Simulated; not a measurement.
# C3H8GeO: one molecule under many settings

How do the results and run time of C3H8GeO respond when the settings are drawn wide?

Program: an electronic-structure code, Gaussian basis. Level of theory: the settings change from run to run. These are calculated values, not measurements.

### 1 The geometry

The geometry comes from an earlier relaxation with PBE0-D4 in a triple-zeta def2 set; it is a stationary point, not always the lowest conformer.

SMILES `C[CH](C)[Ge][OH]`, 13 atoms, charge 0, spin multiplicity 1.

Atoms are counted from 1 here; the program's logs count them from 0.

Bond lengths: C1–C2 1.517 Å, C1–H6 1.095 Å, C1–H7 1.097 Å, C1–H8 1.096 Å, C2–C3 1.527 Å, C2–Ge4 2.027 Å, C2–H9 1.100 Å, C3–H10 1.095 Å, C3–H11 1.095 Å, C3–H12 1.095 Å, Ge4–O5 1.789 Å, O5–H13 0.963 Å. Angles: C2–C1–H6 112.4°, C2–C1–H7 111.5°, C2–C1–H8 111.6°, H6–C1–H7 108.0°, H6–C1–H8 106.8°, H7–C1–H8 106.2°, C1–C2–C3 112.0°, C1–C2–Ge4 116.4°, C1–C2–H9 109.0°, C3–C2–Ge4 107.3°, C3–C2–H9 107.9°, Ge4–C2–H9 103.6°, C2–C3–H10 112.3°, C2–C3–H11 111.4°, C2–C3–H12 111.5°, H10–C3–H11 107.3°, H10–C3–H12 107.3°, H11–C3–H12 106.9° and more.

### 2 wB97X/aug-cc-pVTZ

This run has multiplicity 3.

Input file in.yaml:

```yaml
crystal:
  periodic: [false, false, false]
  atoms:
    - {symbol: C, position_ang: [-1.117129, -0.212863, 0.382946]}
    - {symbol: C, position_ang: [0.354852, 0.146595, 0.456271]}
    - {symbol: C, position_ang: [1.249473, -1.019184, 0.039835]}
    - {symbol: Ge, position_ang: [0.941388, 1.767742, -0.610690]}
    - {symbol: O, position_ang: [-0.593621, 2.194998, -1.423788]}
    - {symbol: H, position_ang: [-1.763022, 0.602701, 0.723528]}
    - {symbol: H, position_ang: [-1.415597, -0.476783, -0.638616]}
    - {symbol: H, position_ang: [-1.352068, -1.083640, 1.005500]}
    - {symbol: H, position_ang: [0.608013, 0.413223, 1.493028]}
    - {symbol: H, position_ang: [2.313136, -0.767441, 0.099086]}
    - {symbol: H, position_ang: [1.045755, -1.331083, -0.990277]}
    - {symbol: H, position_ang: [1.087229, -1.896000, 0.676131]}
    - {symbol: H, position_ang: [-1.337908, 1.626933, -1.198055]}
basis:
  gaussian: {orbitals: aug-cc-pVTZ}
magnetization: {spin_polarized: true, initial_magnetization: 2}
hamiltonian: {xc: {name: wB97X}}
output: {forces: true}
```

Command:

```sh
dft run in.yaml --threads 4 --pin off --events-out ev --progress --plain --max-ram 11315MiB
```

The log of the run, shortened:

```text
Functional definition: wB97X
  name "wB97X"
  cite "Chai & Head-Gordon, J. Chem. Phys. 128, 084106 (2008) doi:10.1063/1.2834918"
  cite "Becke, J. Chem. Phys. 107, 8554 (1997) doi:10.1063/1.475007"
[...]
  # The coefficients of nought are those of the uniform gas.
[...]
      + exact_x_lr(omega)
[...]
      + integral(e_c_pw_opposite_spin*poly(b97_u_opposite, 1, cos1, cos2, cos3, cos4))
1794 factors; their error is unknown
670 factors; integrals over basis functions are off by at most 2.7e-5 eV
[...]
mean field -61807.58678632 eV, -2271.3869197101 hartree, gradient 6.0e-5 eV, S^2 2.007598; 0 other end points of the search recorded, 0 dependent functions left out
[...]
reference -61807.58675042 eV, -2271.3869183910 hartree; 34, 32 occupied and 393, 395 virtual orbitals, 1794 factors
Total energy: -61807.58675042 eV, -2271.3869183910 hartree
Atom 0 at    -1.117129    -0.212863     0.382946 Å, force    -0.360350     0.543389    -0.534550 eV/Å
Atom 1 at     0.354852     0.146595     0.456271 Å, force     0.736450    -1.698699     1.533872 eV/Å
Atom 2 at     1.249473    -1.019184     0.039835 Å, force     0.178298    -0.123269    -0.236432 eV/Å
Atom 3 at     0.941388     1.767742    -0.610690 Å, force    -0.526413     0.283043    -0.216178 eV/Å
Atom 4 at    -0.593621     2.194998    -1.423788 Å, force    -0.423743     0.435266    -0.465293 eV/Å
Atom 5 at    -1.763022     0.602701     0.723528 Å, force     0.085596    -0.074233    -0.011158 eV/Å
Atom 6 at    -1.415597    -0.476783    -0.638616 Å, force     0.053434     0.008131     0.098235 eV/Å
Atom 7 at    -1.352068    -1.083640     1.005500 Å, force     0.325138     0.096336     0.025338 eV/Å
Atom 8 at     0.608013     0.413223     1.493028 Å, force    -0.075316     0.094802    -0.317547 eV/Å
Atom 9 at     2.313136    -0.767441     0.099086 Å, force    -0.179475    -0.001543     0.010925 eV/Å
Atom 10 at     1.045755    -1.331083    -0.990277 Å, force     0.009060     0.106242     0.100265 eV/Å
Atom 11 at     1.087229    -1.896000     0.676131 Å, force    -0.113480     0.100033     0.096869 eV/Å
Atom 12 at    -1.337908     1.626933    -1.198055 Å, force     0.290801     0.230503    -0.084345 eV/Å
Dipole moment:    -0.080077    -0.599100     0.405496 e Å
```

Run time: 65 s. Hardware: 4 threads of Arm Neoverse V1, shared host; peak memory 3.3 GiB.

Largest force 2.404 eV/Å, dipole 3.50 D, ⟨S²⟩ 2.008.

### 3 B2GP-PLYP/pcseg-2

This run has relativity set to scalar.

Changes to in.yaml since step 2:

```diff
@@ -17,5 +17,4 @@
 basis:
-  gaussian: {orbitals: aug-cc-pVTZ}
-magnetization: {spin_polarized: true, initial_magnetization: 2}
-hamiltonian: {xc: {name: wB97X}}
+  gaussian: {orbitals: pcseg-2}
+hamiltonian: {xc: {name: B2GP-PLYP}, pseudopotentials: {relativity: scalar}}
 output: {forces: true}
```

Same command.

The log of the run, shortened:

```text
Functional definition: B2GP-PLYP
  name "B2GP-PLYP"
  cite "Karton, Tarnopolsky, Lamère, Schatz & Martin, J. Phys. Chem. A 112, 12868 (2008) doi:10.1021/jp801805p"
  cite "Becke, Phys. Rev. A 38, 3098 (1988) doi:10.1103/PhysRevA.38.3098"
  cite "Lee, Yang & Parr, Phys. Rev. B 37, 785 (1988) doi:10.1103/PhysRevB.37.785"
[...]
1634 factors; integrals over basis functions are off by at most 1.3e-3 eV
[...]
mean field -62250.87842210 eV, -2287.6775868512 hartree, gradient 4.4e-6 eV, S^2 0.000000; 0 other end points of the search recorded, 0 dependent functions left out
13 core orbitals not correlated: weight in the atoms' cores, before any rotation towards them, 1.000 or more for the frozen orbitals, at most 0.000 for the correlated occupied ones
reference -62250.87856170 eV, -2287.6775919815 hartree; 20, 20 occupied and 242, 242 virtual orbitals, 1634 factors
[...]
Atom 3 at     0.941388     1.767742    -0.610690 Å, force    -0.152088    -0.103874     0.036212 eV/Å
Atom 4 at    -0.593621     2.194998    -1.423788 Å, force    -0.020452    -0.079156     0.060938 eV/Å
Atom 5 at    -1.763022     0.602701     0.723528 Å, force     0.111599    -0.138775    -0.065658 eV/Å
Atom 6 at    -1.415597    -0.476783    -0.638616 Å, force     0.054331     0.056595     0.174119 eV/Å
Atom 7 at    -1.352068    -1.083640     1.005500 Å, force     0.051341     0.146691    -0.099226 eV/Å
Atom 8 at     0.608013     0.413223     1.493028 Å, force    -0.039908    -0.039882    -0.171961 eV/Å
Atom 9 at     2.313136    -0.767441     0.099086 Å, force    -0.181532    -0.040617    -0.007981 eV/Å
Atom 10 at     1.045755    -1.331083    -0.990277 Å, force     0.028546     0.058644     0.168637 eV/Å
Atom 11 at     1.087229    -1.896000     0.676131 Å, force     0.025204     0.152101    -0.107009 eV/Å
Atom 12 at    -1.337908     1.626933    -1.198055 Å, force     0.110038     0.090920    -0.040391 eV/Å
Dipole moment:    -0.062321    -0.364200     0.291061 e Å
```

Wall time 24 s (4 threads of Arm Neoverse V1, shared host); peak memory 0.99 GiB.

Largest force 0.281 eV/Å, dipole 2.26 D.

### 4 PBEsol/aug-cc-pVDZ

Options: charge +1, multiplicity 2, restricted open-shell orbitals, D3(BJ) with three-body dispersion, high accuracy, the search for lower states set to off.

Changes to in.yaml since step 3:

```diff
@@ -17,4 +17,8 @@
 basis:
-  gaussian: {orbitals: pcseg-2}
-hamiltonian: {xc: {name: B2GP-PLYP}, pseudopotentials: {relativity: scalar}}
+  gaussian: {orbitals: aug-cc-pVDZ}
+total_charge: 1
+magnetization: {spin_polarized: false, initial_magnetization: 1}
+hamiltonian: {xc: {name: PBEsol}, dispersion: d3bjatm}
+accuracy: high
+scf: {lower_state_search: off}
 output: {forces: true}
```

Same command.

The log of the run, shortened:

```text
Functional definition: PBEsol
  name "PBEsol"
  cite "Perdew et al., Phys. Rev. Lett. 100, 136406 (2008) doi:10.1103/PhysRevLett.100.136406"
  cite "Perdew, Burke & Ernzerhof, Phys. Rev. Lett. 77, 3865 (1996) doi:10.1103/PhysRevLett.77.3865"
  parent pbesol
[...]
3937 factors; integrals over basis functions are off by at most 4.4e-9 eV
[...]
mean field -61721.49839896 eV, -2268.2232298277 hartree, gradient 8.9e-8 eV, S^2 0.750000; 0 other end points of the search recorded, 0 dependent functions left out
[...]
reference -61721.49841244 eV, -2268.2232303230 hartree; 33, 32 occupied and 167, 168 virtual orbitals, 3937 factors
Total energy: -61721.61752386 eV, -2268.2276075870 hartree
Atom 0 at    -1.117129    -0.212863     0.382946 Å, force     0.268405     1.277983    -0.861328 eV/Å
Atom 1 at     0.354852     0.146595     0.456271 Å, force    -0.307488    -2.769698     1.268061 eV/Å
[...]
Atom 5 at    -1.763022     0.602701     0.723528 Å, force    -0.335942     0.308493     0.279745 eV/Å
Atom 6 at    -1.415597    -0.476783    -0.638616 Å, force    -0.140760    -0.275215    -0.423562 eV/Å
Atom 7 at    -1.352068    -1.083640     1.005500 Å, force     0.222509    -0.437049     0.433018 eV/Å
Atom 8 at     0.608013     0.413223     1.493028 Å, force     0.308197     0.658121     0.343013 eV/Å
Atom 9 at     2.313136    -0.767441     0.099086 Å, force     0.501061     0.008729     0.120033 eV/Å
Atom 10 at     1.045755    -1.331083    -0.990277 Å, force    -0.134182    -0.244180    -0.418370 eV/Å
Atom 11 at     1.087229    -1.896000     0.676131 Å, force    -0.266884    -0.291202     0.484013 eV/Å
Atom 12 at    -1.337908     1.626933    -1.198055 Å, force    -0.804353    -0.492602     0.154824 eV/Å
Dipole moment:     0.034000    -0.448462     0.375180 e Å
Checks for a lower state left out: stability, starts, cluster_reference, orbital_swaps, neighbouring_geometries, increment
```

Run time: 18 s. Hardware: 4 threads of Arm Neoverse V1, shared host; peak memory 0.95 GiB.

Largest force 3.062 eV/Å.

### 5 PBE0/def2-TZVPP

Options: multiplicity 3, density fitting with def2-universal-jkfit, D3(BJ) dispersion.

Changes to in.yaml since step 4:

```diff
@@ -17,8 +17,5 @@
 basis:
-  gaussian: {orbitals: aug-cc-pVDZ}
-total_charge: 1
-magnetization: {spin_polarized: false, initial_magnetization: 1}
-hamiltonian: {xc: {name: PBEsol}, dispersion: d3bjatm}
-accuracy: high
-scf: {lower_state_search: off}
+  gaussian: {orbitals: def2-TZVPP, fitting: {mean_field: def2-universal-jkfit}}
+magnetization: {spin_polarized: true, initial_magnetization: 2}
+hamiltonian: {xc: {name: PBE0}, dispersion: d3bj}
 output: {forces: true}
```

Same command.

The log of the run, shortened:

```text
Functional definition: PBE0
  name "PBE0"
  cite "Adamo & Barone, J. Chem. Phys. 110, 6158 (1999) doi:10.1063/1.478522"
  cite "Perdew, Burke & Ernzerhof, Phys. Rev. Lett. 77, 3865 (1996) doi:10.1103/PhysRevLett.77.3865"
  parent pbe
[...]
712 factors; integrals over basis functions are off by at most 9.4e-1 eV
[...]
mean field -61793.73517565 eV, -2270.8778824071 hartree, gradient 3.9e-5 eV, S^2 2.005384; 0 other end points of the search recorded, 0 dependent functions left out
[...]
reference -61793.73520843 eV, -2270.8778836117 hartree; 34, 32 occupied and 250, 252 virtual orbitals, 712 factors
Total energy: -61793.99918998 eV, -2270.8875847546 hartree
Atom 0 at    -1.117129    -0.212863     0.382946 Å, force    -0.184809     0.597265    -0.534049 eV/Å
Atom 1 at     0.354852     0.146595     0.456271 Å, force     0.795955    -1.530536     1.291571 eV/Å
[...]
Atom 3 at     0.941388     1.767742    -0.610690 Å, force    -0.738570     0.005216    -0.076424 eV/Å
Atom 4 at    -0.593621     2.194998    -1.423788 Å, force    -0.418453     0.549496    -0.554551 eV/Å
Atom 5 at    -1.763022     0.602701     0.723528 Å, force     0.062688    -0.050114    -0.000251 eV/Å
Atom 6 at    -1.415597    -0.476783    -0.638616 Å, force     0.042071     0.001473     0.072066 eV/Å
Atom 7 at    -1.352068    -1.083640     1.005500 Å, force     0.299310     0.052927     0.048676 eV/Å
Atom 8 at     0.608013     0.413223     1.493028 Å, force    -0.070677     0.076809    -0.250400 eV/Å
Atom 9 at     2.313136    -0.767441     0.099086 Å, force    -0.143564     0.002270     0.010342 eV/Å
Atom 10 at     1.045755    -1.331083    -0.990277 Å, force     0.008825     0.099960     0.072944 eV/Å
Atom 11 at     1.087229    -1.896000     0.676131 Å, force    -0.104179     0.036939     0.118981 eV/Å
Atom 12 at    -1.337908     1.626933    -1.198055 Å, force     0.377661     0.172453    -0.014166 eV/Å
Dipole moment:    -0.056536    -0.532016     0.375983 e Å
```

Wall time 8 s (4 threads of Arm Neoverse V1, shared host); peak memory 0.69 GiB.

Largest force 2.155 eV/Å, dipole 3.14 D, ⟨S²⟩ 2.005.

### 6 revPBE/aug-pcseg-2

Set apart from the defaults: coordinates scaled by 0.92, a point charge of 2.00 e beside it, D4 dispersion, the search for lower states set to light.

Input file in.yaml:

```yaml
crystal:
  periodic: [false, false, false]
  atoms:
    - {symbol: C, position_ang: [-1.027759, -0.195834, 0.352310]}
    - {symbol: C, position_ang: [0.326464, 0.134868, 0.419770]}
    - {symbol: C, position_ang: [1.149515, -0.937649, 0.036648]}
    - {symbol: Ge, position_ang: [0.866077, 1.626323, -0.561835]}
    - {symbol: O, position_ang: [-0.546131, 2.019398, -1.309885]}
    - {symbol: H, position_ang: [-1.621980, 0.554484, 0.665646]}
    - {symbol: H, position_ang: [-1.302350, -0.438640, -0.587526]}
    - {symbol: H, position_ang: [-1.243903, -0.996949, 0.925060]}
    - {symbol: H, position_ang: [0.559372, 0.380165, 1.373585]}
    - {symbol: H, position_ang: [2.128086, -0.706045, 0.091159]}
    - {symbol: H, position_ang: [0.962094, -1.224596, -0.911055]}
    - {symbol: H, position_ang: [1.000251, -1.744320, 0.622040]}
    - {symbol: H, position_ang: [-1.230875, 1.496778, -1.102211]}
basis:
  gaussian: {orbitals: aug-pcseg-2, point_charges: [{charge: 2.00, position_ang: [6.640, 0.453, -0.831]}]}
hamiltonian: {xc: {name: revPBE}, dispersion: d4}
scf: {lower_state_search: light}
```

Same command.

The log of the run, shortened:

```text
Functional definition: revPBE
  name "revPBE"
  cite "Zhang & Yang, Phys. Rev. Lett. 80, 890 (1998) doi:10.1103/PhysRevLett.80.890"
  cite "Perdew, Burke & Ernzerhof, Phys. Rev. Lett. 77, 3865 (1996) doi:10.1103/PhysRevLett.77.3865"
[...]
1728 factors; their error is unknown
[...]
a density is far from that of the atoms, so the factors are made again for it
2843 factors; integrals over basis functions are off by at most 8.7e-4 eV
[...]
mean field -61803.58302885 eV, -2271.2397843371 hartree, gradient 3.1e-5 eV, S^2 0.000000; 0 other end points of the search recorded, 0 dependent functions left out
reference -61803.58314643 eV, -2271.2397886579 hartree; 33, 33 occupied and 394, 394 virtual orbitals, 2843 factors
Total energy: -61804.58471906 eV, -2271.2765957732 hartree
```

Run time: 37 s. Hardware: 4 threads of Arm Neoverse V1, shared host; peak memory 2.2 GiB.

(Part 1 of 2 ends here.)
